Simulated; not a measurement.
# SiGeH₄ (triplet): inputs that go wrong at distance Ge1–H5 along a hydrogen transfer = 1.973 Å

1 input is run for SiGeH₄ (triplet) as typed; the log has to tell whether the result can be used and what must change.

The runs use an electronic-structure code, Gaussian basis; the settings change from run to run.

9 further runs of the same task are left out: 7 that didn't finish, 2 set aside as unsound or not needed.

### Step 1. The system

The geometry derives from fragments relaxed apart (PBE0/def2-TZVP) and kept rigid, so it is no stationary point. A hydrogen atom is moved between rigid fragments. No spin-orbit coupling is included. The filled d shell of Ge may be among the frozen orbitals whatever the setting's name suggests; the logs give the count.

6 atoms, charge 0, spin multiplicity 3.

Atoms are counted from 1 here; the program's logs count them from 0.

Bond lengths: Ge1–H2 1.534 Å, Ge1–H3 1.534 Å, Ge1–H4 1.534 Å, H5–Si6 1.440 Å. Angles: H2–Ge1–H3 109.5°, H2–Ge1–H4 109.5°, H3–Ge1–H4 109.5°.

### Step 2. Try 1

in.yaml

```yaml
crystal:
  periodic: [false, false, false]
  atoms:
    - {symbol: Ge, position_ang: [-0.919248, 0.000000, 0.000000]}
    - {symbol: H, position_ang: [-1.430698, 1.446599, 0.000000]}
    - {symbol: H, position_ang: [-1.430698, -0.723300, 1.252792]}
    - {symbol: H, position_ang: [-1.430698, -0.723299, -1.252792]}
    - {symbol: H, position_ang: [1.053752, 0.000000, 0.000000]}
    - {symbol: Si, position_ang: [2.493752, 0.000000, 0.000000]}
basis:
  gaussian: {orbitals: cc-pVDZ}
magnetization: {spin_polarized: false, initial_magnetization: 2}
correlation: {active_space: {window: {electrons: 4, orbitals: 4}, states: [{multiplicity: 3, irrep: E1u, weights: [1]}]}}
scf: {omitted_lower_state_checks: [cluster_reference]}
```

Launch:

```
$ dft run in.yaml --threads 1 --pin off --events-out ev --progress --plain --max-ram 2393MiB
```

Standard output:

```text
Functional definition: HF
  name "HF"
  cite "Fock, Z. Phys. 61, 126 (1930) doi:10.1007/BF01340294"
  parent pbe
  exchange = exact_x
  correlation = 0
these checks for a lower state are left out or cut short: cluster_reference
1266 factors; integrals over basis functions are off by at most 2.3e-7 eV
mean field evaluation 1: about -64392.9442 eV, gradient 1.2e1 eV
mean field evaluation 2: about -64392.9474 eV, gradient 1.2e1 eV
mean field evaluation 4: about -64393.8090 eV, gradient 1.3e0 eV
mean field evaluation 8: about -64393.8183 eV, gradient 3.8e-4 eV
mean field evaluation 16: about -64393.6555 eV, gradient 5.5e-5 eV
mean field evaluation 32: about -64393.7745 eV, gradient 2.2e0 eV
mean field -64393.81830301 eV, -2366.4291749378 hartree, gradient 9.2e-7 eV, S^2 2.000000; 7 other end points of the search recorded, 0 dependent functions left out
reference -64393.81830301 eV, -2366.4291749378 hartree; 26, 24 occupied and 39, 41 virtual orbitals, 1266 factors
Error: the irrep E1u is not accepted for these orbitals, which take A', A'', or 1 to 2
```

Wall time 1.9 s (1 thread of AMD EPYC 9R05, shared host); peak memory 0.25 GiB.

What is wrong: The run stopped with an error. The symmetry label isn't in the molecule's group. Fix: name an irrep that the log lists.

### Step 3. Summary

```
try                level                ended                                             cause   time
  1  CASSCF(4,4)/cc-pVDZ  stopped by an error  the symmetry label isn't in the molecule's group  1.9 s
```

1 stopped by an error.
